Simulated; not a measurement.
# LiBr5: what a guessed cell relaxes into, part 4 of 4

Aim: relax a trial structure of LiBr5 and see where it ends.

DFT PBE, scalar-relativistic, plane waves, PAW.

### 7 Variant: dispersion d3bjatm, mixing.algorithm anderson, mixing.beta 0.3, accuracy high, ecutwfc left out

File input.yaml:

```yaml
crystal:
  lattice:
    - [5.5366963215, -2.5e-09, 0.0]
    - [-2.7683481586, 4.7949196687, 0.0]
    - [0.0, 0.0, 9.2292976242]
  atoms:
    - { symbol: Li, position: [0.0, 0.0, 0.0] }
    - { symbol: Br, position: [0.3333333333, 0.6666666667, 0.0] }
    - { symbol: Br, position: [0.6666666667, 0.3333333333, 0.0] }
    - { symbol: Br, position: [0.5, 0.0, 0.5] }
    - { symbol: Br, position: [0.5, 0.5, 0.5] }
    - { symbol: Br, position: [0.0, 0.5, 0.5] }
kpoints:
  mp_grid: { grid: [12, 12, 4] }
hamiltonian:
  xc: pbe
  dispersion: d3bjatm
scf:
  occupations: { method: gaussian, width: 0.1 }
  mixing: { algorithm: anderson, beta: 0.3 }
output:
  forces: true
  eigenvalues: true
  stress: true
relax:
  adjacent_minimum: "off"
  f_tol: 0.01
  max_steps: 80
  cell: { stress_tol: 0.05 }
accuracy: high
```

On the command line:

```sh
> dft run input.yaml --threads 1 --pin off --max-ram 2048MiB --backend cpu --events-out ev --progress --plain --runs-dir out
```

Output:

```text
Warning: RAYON_NUM_THREADS=1 ignored (pool sized by the plan → 1); use --threads N
Engine: dft, aarch64-unknown-linux-gnu
Pseudopotentials: kind: paw
Pseudopotential: Li, paw, valence charge 3, recommended cutoff 420 eV (normal), Li.paw
Pseudopotential: Br, paw, valence charge 7, recommended cutoff 420 eV (normal), Br.paw
Functional definition: PBE
  parameter kappa = 0.804
  parameter beta = 0.06672455060314922
  exchange = pbe_x(kappa = kappa, mu = beta*pi^2/3)
  correlation = pbe_c(beta = beta)
Crystal: 6 atoms, lattice volume = 245.020 Å³
Basis set: ecut = 420 eV, 4795 PW (Γ), exchange–correlation on 90×90×144 points (8 copies of the dense FFT grid, shifted against one another)
Bands: 25, of which v1, the nominal top of the filled ones, is band 19 counted from 1 (18 counted from 0)
Symmetry: 24 space group operations
Space group: P6/mmm (ITA 191), of the structure as read, at distance tolerance 6.3e-5 Å
k-points: 57 of 576
Non-local potential: Li, projectors of the file, l = 0: 3, l = 1: 2, l = 2: 1
Non-local potential: Br, projectors of the file, l = 0: 2, l = 1: 2, l = 2: 2
PAW form: soft (Blöchl's): semilocal exchange-correlation on the pseudo side does not see the compensation charge
PAW one-centre angular grid: Li, 110 points (default); XC on 64 Gauss nodes
PAW one-centre angular grid: Br, 110 points (default); XC on 64 Gauss nodes
Initial density: superposition of atomic densities (neutral atoms: chi_scale 0, normalization atom), corrected by the library's trained network
Initial wavefunctions: pseudopotential atomic-orbital guess
Functional: x = pbe(κ = 0.804, μ = 0.2195149727645171), c = pbe(β = 0.06672455060314922)
SCF iter   1: F=—  HF=-14122.372146 eV  |F-HF|=—  |Δ(HF+E_count)|=         —  Δρ=4.24e-3  dr2=2.65e-1  ethr=1.77e-3  ⟨swp⟩=7.6  Hψ=7997  notcnv=0
preconditioner: auto → LDOS  [metal: Δε(μ)=0.064 eV  Ē_g=9.228 eV  σ=0.100 eV  W_gap=0.35  n_scr=34 (ndim 8)  ℏωp=13.9 eV  f_vac=0.223  D(μ)=2.71/eV (n_scr^D=10)  β=0.3 kept]
SCF iter   2: F=—  HF=-14122.358407 eV  |F-HF|=—  |Δ(HF+E_count)|=   1.37e-2  Δρ=2.60e-3  dr2=1.02e-1  ethr=6.98e-4  ⟨swp⟩=1.0  Hψ=1884  notcnv=0  κ⁻¹=1.0e0(r=1)
SCF iter   3: F=—  HF=-14122.354610 eV  |F-HF|=—  |Δ(HF+E_count)|=   3.80e-3  Δρ=1.64e-3  dr2=3.61e-2  ethr=2.67e-4  ⟨swp⟩=1.0  Hψ=1364  notcnv=0  κ⁻¹=9.5e-5(r=2)
SCF iter   4: F=—  HF=-14122.352934 eV  |F-HF|=—  |Δ(HF+E_count)|=   1.68e-3  Δρ=5.75e-4  dr2=4.08e-3  ethr=9.49e-5  ⟨swp⟩=1.0  Hψ=1363  notcnv=0  κ⁻¹=1.9e-4(r=3)
SCF iter   5: F=—  HF=-14122.352953 eV  |F-HF|=—  |Δ(HF+E_count)|=   1.84e-5  Δρ=1.21e-4  dr2=1.88e-4  ethr=1.07e-5  ⟨swp⟩=1.1  Hψ=1386  notcnv=0  κ⁻¹=4.1e-6(r=4)
SCF iter   6: F=—  HF=-14122.353003 eV  |F-HF|=—  |Δ(HF+E_count)|=   5.01e-5  Δρ=2.71e-4  dr2=1.19e-3  ethr=4.95e-7  ⟨swp⟩=1.8  Hψ=1458  notcnv=0  κ⁻¹=1.1e-6(r=5)
SCF iter   7: F=—  HF=-14122.352953 eV  |F-HF|=—  |Δ(HF+E_count)|=   4.98e-5  Δρ=2.09e-5  dr2=4.86e-6  ethr=4.95e-7  ⟨swp⟩=1.0  Hψ=1362  notcnv=0  κ⁻¹=9.1e-8(r=6)
SCF iter   8: F=—  HF=-14122.353025 eV  |F-HF|=—  |Δ(HF+E_count)|=   7.22e-5  Δρ=2.42e-5  dr2=7.29e-6  ethr=1.28e-8  ⟨swp⟩=1.8  Hψ=1587  notcnv=0  defer=29  κ⁻¹=1.8e-8(r=7)
SCF iter   9: F=—  HF=-14122.353025 eV  |F-HF|=—  |Δ(HF+E_count)|=   1.69e-7  Δρ=9.40e-6  dr2=1.20e-6  ethr=1.28e-8  ⟨swp⟩=1.0  Hψ=1362  notcnv=0  defer=29  κ⁻¹=4.6e-9(r=7)
SCF iter  10: F=—  HF=-14122.353025 eV  |F-HF|=—  |Δ(HF+E_count)|=   5.75e-8  Δρ=3.08e-6  dr2=1.35e-7  ethr=3.15e-9  ⟨swp⟩=1.0  Hψ=1363  notcnv=0  defer=29  κ⁻¹=2.4e-9(r=7)
SCF iter  11: F=-14122.353025 eV  HF=-14122.353025 eV  |F-HF|=3.14e-9  |Δ(HF+E_count)|=   5.04e-9  Δρ=6.22e-7  dr2=3.50e-9  ethr=2.63e-10  ⟨swp⟩=9.1  Hψ=5652  notcnv=0
the search or the solves at the SCF's close seem to have found levels that the self-consistency loop had missed (the run counts 1). By its estimate they hold under 1e-12 electrons; where the run keeps them, the occupations were computed again with them
SCF 1 converged in 11 iterations: F = -14122.353025 eV  dr2 = 3.50e-9
relax step   1: F+E_penalty+E_count = -14122.35302499 eV  Δ(F+E_penalty+E_count) = +0.000e0 eV  max|allowed force component| = 8.635e-17 eV/Å  Δτ_max = 0.0000 Å  P = -0.371 GPa  Ω = 245.020 Å³  (11 SCF iters, dr2 threshold 1.00e-7 eV, accepted)
Crystal: 6 atoms, lattice volume = 237.524 Å³
Basis set: ecut = 420 eV, 4633 PW (Γ), exchange–correlation on 90×90×144 points (8 copies of the dense FFT grid, shifted against one another)
Initial density: handed on by an earlier stage of this run
Initial wavefunctions: those handed on with the density
iter 1 solved again at ethr=4.26e-4 eV; its pass at ethr=3.10e-3 eV (dr2=1.62e-1 eV) is discarded
SCF iter   1: F=—  HF=-14122.385140 eV  |F-HF|=—  |Δ(HF+E_count)|=         —  Δρ=3.10e-3  dr2=1.63e-1  ethr=4.26e-4  ⟨swp⟩=1.0  Hψ=7822  notcnv=0
preconditioner: auto → LDOS  [metal: Δε(μ)=0.006 eV  Ē_g=9.410 eV  σ=0.100 eV  W_gap=0.03  n_scr=34 (ndim 8)  ℏωp=14.2 eV  f_vac=0.203  D(μ)=6.20/eV (n_scr^D=36)  β=0.3 kept]
SCF iter   2: F=—  HF=-14122.381529 eV  |F-HF|=—  |Δ(HF+E_count)|=   3.61e-3  Δρ=2.16e-3  dr2=8.03e-2  ethr=4.26e-4  ⟨swp⟩=1.0  Hψ=1425  notcnv=0  κ⁻¹=1.0e0(r=1)
SCF iter   3: F=—  HF=-14122.377697 eV  |F-HF|=—  |Δ(HF+E_count)|=   3.83e-3  Δρ=1.88e-4  dr2=3.36e-4  ethr=2.11e-4  ⟨swp⟩=1.0  Hψ=1425  notcnv=0  κ⁻¹=4.1e-5(r=2)
SCF iter   4: F=—  HF=-14122.377750 eV  |F-HF|=—  |Δ(HF+E_count)|=   5.36e-5  Δρ=8.64e-5  dr2=1.29e-5  ethr=8.85e-7  ⟨swp⟩=2.0  Hψ=1740  notcnv=0  κ⁻¹=1.4e-5(r=3)
SCF iter   5: F=—  HF=-14122.377759 eV  |F-HF|=—  |Δ(HF+E_count)|=   8.56e-6  Δρ=3.30e-5  dr2=8.84e-6  ethr=1.58e-9  ⟨swp⟩=9.9  Hψ=8466  notcnv=0  κ⁻¹=4.4e-7(r=4)
SCF iter   6: F=-14122.377759 eV  HF=-14122.377758 eV  |F-HF|=7.67e-7  |Δ(HF+E_count)|=   6.03e-7  Δρ=1.40e-5  dr2=3.15e-7  ethr=1.58e-9  ⟨swp⟩=3.9  Hψ=5179  notcnv=0
SCF 2 converged in 6 iterations: F = -14122.377759 eV  dr2 = 3.15e-7
relax step   2: F+E_penalty+E_count = -14122.37775919 eV  Δ(F+E_penalty+E_count) = -2.473e-2 eV  max|allowed force component| = 1.110e-16 eV/Å  Δτ_max = 0.0000 Å  P = -0.215 GPa  Ω = 237.524 Å³  energy of the carried Pulay correction = +2.773e-4 eV  (6 SCF iters, dr2 threshold 6.00e-7 eV, accepted)
Crystal: 6 atoms, lattice volume = 225.304 Å³
Basis set: ecut = 420 eV, 4367 PW (Γ), exchange–correlation on 90×90×144 points (8 copies of the dense FFT grid, shifted against one another)
iter 1 solved again at ethr=9.51e-4 eV; its pass at ethr=3.10e-3 eV (dr2=3.61e-1 eV) is discarded
SCF iter   1: F=—  HF=-14122.443950 eV  |F-HF|=—  |Δ(HF+E_count)|=         —  Δρ=4.98e-3  dr2=3.63e-1  ethr=9.51e-4  ⟨swp⟩=1.0  Hψ=9315  notcnv=0
preconditioner: auto → LDOS  [metal: Δε(μ)=0.018 eV  Ē_g=9.429 eV  σ=0.100 eV  W_gap=0.10  n_scr=34 (ndim 8)  ℏωp=14.6 eV  f_vac=0.157  D(μ)=5.98/eV (n_scr^D=34)  β=0.3 kept]
SCF iter   2: F=—  HF=-14122.434952 eV  |F-HF|=—  |Δ(HF+E_count)|=   9.00e-3  Δρ=3.44e-3  dr2=1.73e-1  ethr=9.51e-4  ⟨swp⟩=1.0  Hψ=1425  notcnv=0  κ⁻¹=1.0e0(r=1)
SCF iter   3: F=—  HF=-14122.426917 eV  |F-HF|=—  |Δ(HF+E_count)|=   8.03e-3  Δρ=2.92e-4  dr2=3.51e-4  ethr=4.56e-4  ⟨swp⟩=2.0  Hψ=1584  notcnv=0  defer=1  κ⁻¹=3.5e-6(r=2)
SCF iter   4: F=—  HF=-14122.426987 eV  |F-HF|=—  |Δ(HF+E_count)|=   6.97e-5  Δρ=1.41e-4  dr2=2.36e-4  ethr=9.23e-7  ⟨swp⟩=2.1  Hψ=2178  notcnv=0  defer=1  κ⁻¹=1.2e-6(r=3)
SCF iter   5: F=—  HF=-14122.426975 eV  |F-HF|=—  |Δ(HF+E_count)|=   1.23e-5  Δρ=3.14e-5  dr2=1.76e-6  ethr=6.21e-7  ⟨swp⟩=1.0  Hψ=1423  notcnv=0  defer=1  κ⁻¹=3.1e-7(r=4)
SCF iter   6: F=—  HF=-14122.426978 eV  |F-HF|=—  |Δ(HF+E_count)|=   3.19e-6  Δρ=2.32e-5  dr2=6.65e-6  ethr=1.58e-9  ⟨swp⟩=8.6  Hψ=7627  notcnv=0  κ⁻¹=2.8e-8(r=5)
SCF iter   7: F=-14122.426977 eV  HF=-14122.426978 eV  |F-HF|=3.24e-7  |Δ(HF+E_count)|=   4.03e-7  Δρ=7.40e-6  dr2=4.27e-7  ethr=1.58e-9  ⟨swp⟩=4.0  Hψ=5337  notcnv=0
the search or the solves at the SCF's close seem to have found levels that the self-consistency loop had missed (the run counts 1). By its estimate they hold under 1e-12 electrons; where the run keeps them, the occupations were computed again with them
SCF 3 converged in 7 iterations: F = -14122.426977 eV  dr2 = 4.27e-7
relax step   3: F+E_penalty+E_count = -14122.42697727 eV  Δ(F+E_penalty+E_count) = -4.922e-2 eV  max|allowed force component| = 4.318e-17 eV/Å  Δτ_max = 0.0000 Å  P = -0.199 GPa  Ω = 225.304 Å³  energy of the carried Pulay correction = +7.411e-4 eV  (7 SCF iters, dr2 threshold 6.00e-7 eV, accepted)
[... 12 lines left out ...]
relax step   4: F+E_penalty+E_count = -14122.47183664 eV  Δ(F+E_penalty+E_count) = -4.486e-2 eV  max|allowed force component| = 2.591e-16 eV/Å  Δτ_max = 0.0000 Å  P = -0.153 GPa  Ω = 213.226 Å³  energy of the carried Pulay correction = +1.226e-3 eV  (7 SCF iters, dr2 threshold 6.00e-7 eV, accepted)
[... 12 lines left out ...]
relax step   5: F+E_penalty+E_count = -14122.49722405 eV  Δ(F+E_penalty+E_count) = -2.539e-2 eV  max|allowed force component| = 1.727e-16 eV/Å  Δτ_max = 0.0000 Å  P = -0.032 GPa  Ω = 201.290 Å³  energy of the carried Pulay correction = +1.735e-3 eV  (7 SCF iters, dr2 threshold 6.00e-7 eV, accepted)
[... 11 lines left out ...]
relax step   6: F+E_penalty+E_count = -14122.49777408 eV  Δ(F+E_penalty+E_count) = -5.500e-4 eV  max|allowed force component| = 1.480e-16 eV/Å  Δτ_max = 0.0000 Å  P = -0.004 GPa  Ω = 199.751 Å³  energy of the carried Pulay correction = +1.803e-3 eV  (6 SCF iters, dr2 threshold 2.18e-8 eV, accepted)
Basis set: ecut = 420 eV, 3931 PW (Γ), exchange–correlation on 90×90×120 points (8 copies of the dense FFT grid, shifted against one another)
Initial wavefunctions: pseudopotential atomic-orbital guess (no wavefunctions were taken with the density)
iter 1 solved again at ethr=2.40e-7 eV; its pass at ethr=3.10e-3 eV (dr2=9.11e-5 eV) is discarded
SCF iter   1: F=—  HF=-14122.495947 eV  |F-HF|=—  |Δ(HF+E_count)|=         —  Δρ=7.17e-5  dr2=1.15e-6  ethr=2.40e-7  ⟨swp⟩=4.2  Hψ=12407  notcnv=0
preconditioner: auto → LDOS  [metal: Δε(μ)=0.017 eV  Ē_g=9.933 eV  σ=0.100 eV  W_gap=0.10  n_scr=22 (ndim 8)  ℏωp=15.8 eV  f_vac=0.112  D(μ)=5.20/eV (n_scr^D=34)  β=0.3 kept]
SCF iter   2: F=—  HF=-14122.496045 eV  |F-HF|=—  |Δ(HF+E_count)|=   9.71e-5  Δρ=5.05e-5  dr2=5.55e-7  ethr=3.02e-9  ⟨swp⟩=2.4  Hψ=2490  notcnv=0  κ⁻¹=1.0e0(r=1)
SCF iter   3: F=—  HF=-14122.496049 eV  |F-HF|=—  |Δ(HF+E_count)|=   4.38e-6  Δρ=5.46e-6  dr2=1.94e-8  ethr=1.46e-9  ⟨swp⟩=2.1  Hψ=2443  notcnv=0  κ⁻¹=7.5e-4(r=2)
SCF iter   4: F=—  HF=-14122.496049 eV  |F-HF|=—  |Δ(HF+E_count)|=   3.24e-8  Δρ=1.95e-6  dr2=3.80e-9  ethr=5.10e-11  ⟨swp⟩=2.6  Hψ=2491  notcnv=0  κ⁻¹=3.3e-4(r=3)
SCF iter   5: F=—  HF=-14122.496049 eV  |F-HF|=—  |Δ(HF+E_count)|=   2.86e-9  Δρ=4.27e-7  dr2=1.42e-10  ethr=9.99e-12  ⟨swp⟩=2.2  Hψ=2350  notcnv=0  κ⁻¹=3.2e-6(r=4)
SCF iter   6: F=-14122.496049 eV  HF=-14122.496049 eV  |F-HF|=1.82e-12  |Δ(HF+E_count)|=  4.82e-10  Δρ=1.04e-7  dr2=2.41e-11  ethr=1.00e-12  ⟨swp⟩=6.6  Hψ=6674  notcnv=0
SCF 7 converged in 6 iterations: F = -14122.496049 eV  dr2 = 2.41e-11
relax step   7: F+E_penalty+E_count = -14122.49604902 eV  Δ(F+E_penalty+E_count) = +1.725e-3 eV  max|allowed force component| = 1.264e-16 eV/Å  Δτ_max = 0.0000 Å  P = -0.004 GPa  Ω = 199.751 Å³  stress off target by 1.21e-2 GPa  SCF on the basis re-selected at this cell (its energy is not comparable with the rows above)  (6 SCF iters)
basis re-selected at this cell: Δ(F+E_penalty+E_count) = +1.725e-3 eV, ΔP = -0.001 GPa vs the last step (what re-selecting the basis moved, of the pressure what is left beyond the Pulay correction that the steps carried, after the strain that the cell walked since its last selection, with what the two solves' SCF thresholds leave and, on support functions, any second-order correction that the steps lacked; it is no measure of the basis error at this ecutwfc). The dense FFT grid was sized anew with the basis: this SCF ran on 45×45×60 points, the steps before it on 45×45×72, so part of this shift can come from that change (see relax.cell in the input reference). This SCF's stress stands 1.21e-2 GPa from its target on what of the cell is left free (relax.cell.stress_tol is 5.00e-2 GPa) and its largest allowed force component is 1.26e-16 eV/Å (relax.f_tol is 1.00e-2 eV/Å): within both
SCF converged after 6 iterations
Stability not checked: this state was not tested for a lower state beside it, because the mixer in use, unlike msr1, does not test its closes by its own steps (another_mixer; see scf.mixing.algorithm and scf.lower_state_search)
Free energy (F): -14122.496049 eV
Harris-Foulkes:  -14122.496049 eV  (|F-HF|=1.82e-12)
Internal energy: -14122.470059 eV  (E = F + TS)
E sigma→0 (E₀):  -14122.483054 eV
Entropy (-TS):   -0.025990 eV (-4.332 meV/atom)
Fermi energy:    1.669124 eV
--- Per-component energies (eV) ---
  E_band       = -237.253277
  E_kinetic    = 679.902996
  E_local      = -1462.724488  (includes V_loc(G=0)·N_el)
  E_nonlocal   = 318.348459
  E_hartree    = 410.969413
  E_xc         = -1325.461239
  E_vxc        = -522.088450  (∫ρ·V_xc dr)
  E_paw        = -11255.990905  (= ΣΔE_a)
  E_vpaw       = -72.630671  (= ΣTr[D̂ρ^β])
  E_aug_tail   = 0.000008  (compensation charges beyond the density's cutoff)
  E_ewald      = -1486.459799
  E_disp       = -1.054504  (pairwise vdW)
  E_smearing   = -0.025990  (= −TS)
  E_closure    = 0.000000  (closes the sum)
  Σ components = -14122.496049   (vs F -14122.496049, Δ=0.00e0)
--- Forces (eV/Å), atoms counted from 1 ---
  atom   1  Li     0.00000000     0.00000000     0.00000000
  atom   2  Br    -0.00000000    -0.00000000     0.00000000
  atom   3  Br     0.00000000     0.00000000     0.00000000
  atom   4  Br    -0.00000000    -0.00000000     0.00000000
  atom   5  Br     0.00000000    -0.00000000     0.00000000
  atom   6  Br     0.00000000     0.00000000     0.00000000
  max |Σ_I F_I| component: 1.85e-17 eV/Å
--- Stress (GPa, compression-positive) ---
       -0.000480      -0.000000       0.000000
       -0.000000      -0.000480       0.000000
        0.000000       0.000000      -0.012092
  P = ⅓ Tr σ = -0.0044 GPa (-0.044 kbar)
--- Band table (eV; the first three rows and the last of 57) ---
  k-point 0: bands = ["-45.2163", "-14.9508", "-12.4555", "-12.2304", "-12.2304", "-11.3176", "-5.5078", "-2.9394", "-2.9394", "-2.3882", "-1.0980", "-1.0980", "0.1261", "0.3448", "0.3448", "0.8837", "0.8837", "1.0250", "2.6316", "3.5844", "3.5844", "5.0506", "7.1468", "8.1514", "8.5161"]
  k-point 1: bands = ["-45.2163", "-14.9501", "-12.4579", "-12.2304", "-12.2304", "-11.3174", "-5.5107", "-2.9386", "-2.9386", "-2.2749", "-1.1206", "-1.1206", "-0.1104", "0.3842", "0.3842", "0.8787", "0.8787", "1.0520", "2.6316", "3.5846", "3.5846", "5.3142", "6.6762", "8.3788", "8.5702"]
  k-point 2: bands = ["-45.2163", "-14.9493", "-12.4604", "-12.2303", "-12.2303", "-11.3172", "-5.5136", "-2.9378", "-2.9378", "-2.1390", "-1.1422", "-1.1422", "-0.3596", "0.4227", "0.4227", "0.8736", "0.8736", "1.0794", "2.6316", "3.5848", "3.5848", "5.7408", "6.1388", "8.3167", "8.7004"]
  k-point 56: bands = ["-45.2163", "-13.8769", "-13.8769", "-12.3334", "-11.9333", "-11.9333", "-2.6771", "-2.6771", "-2.0436", "-1.8062", "-1.1297", "-1.1297", "0.0005", "0.0005", "0.3018", "0.3018", "0.3081", "0.6252", "0.6252", "1.5759", "2.0641", "6.3193", "6.7899", "9.2367", "9.2367"]
--- Relaxed structure (6 steps of the walk, 6 accepted, 1 SCFs on fresh bases) ---
  F+E_penalty+E_count = -14122.49604902 eV   max|allowed force component| = 1.264e-16 eV/Å   (the final SCF, on the basis selected at the relaxed cell)
  cell:  # Å, volume = 199.7511 Å³
    - [5.509054734704873, -2.4788654518202254e-9, 0.0]
    - [-2.754527365205676, 4.770981352332794, 0.0]
    - [0.0, 0.0, 7.599839343580099]
  atoms:
    - { symbol: Li, position: [3.369040812061885e-34, -2.4992210335121125e-34, 0.0] }
    - { symbol: Br, position: [0.3333333333333333, 0.6666666666666667, 0.0] }
    - { symbol: Br, position: [0.6666666666666667, 0.3333333333333333, 0.0] }
    - { symbol: Br, position: [0.5, 0.0, 0.4999999999999999] }
    - { symbol: Br, position: [0.5000000000000001, 0.5, 0.4999999999999999] }
    - { symbol: Br, position: [2.7755575615628914e-17, 0.5, 0.4999999999999999] }
```

Run time: 1.9 min. Hardware: 1 thread of Arm Neoverse V2, shared host; peak memory 0.63 GiB.

```csv
run,ending,energy change,pressure (GPa),gap (eV),force (eV/Å),cycles,time
step 6,converged,0,0.0,0.00,0.00,-,54 s
variant,converged,-159.1 meV/atom (offset of the dispersion model),0.0,0.00,0.00,-,1.9 min
```

Changing the dispersion term, mixing and accuracy level moves the energy by -159.1 meV/atom, and the final volume goes from 247.06 to 199.75 Å³.

### 8 Results

This closing draws on all 4 parts. Changes of volume or cell count from the first structure of part 1.

| quantity | value |
| --- | --- |
| symmetry at the end (tolerance 0.05 Å) | space group P6/mmm (No. 191) |
| conventional cell | a = 5.558 Å, b = 5.558 Å, c = 9.235 Å, α = 90.00°, β = 90.00°, γ = 120.00° |
| volume | 41.18 Å³/atom |
| energy over the elements | -0.16 eV/atom |
| gap on the mesh | none (metal) |

In words: The space group P6/mmm (No. 191) is kept, and the volume per atom grows by 31.5 % from the first guess. It lies below the elements, which doesn't yet make it stable: competing phases were not computed in this session. No finished test with a distortion of lower symmetry is shown, so the end may be a saddle point. The final runs have no spin polarisation, so no magnetic state was tried and one may lie lower. Layers here are held mostly by dispersion, which this level lacks, so their spacing and the stiffness across them are unreliable there.
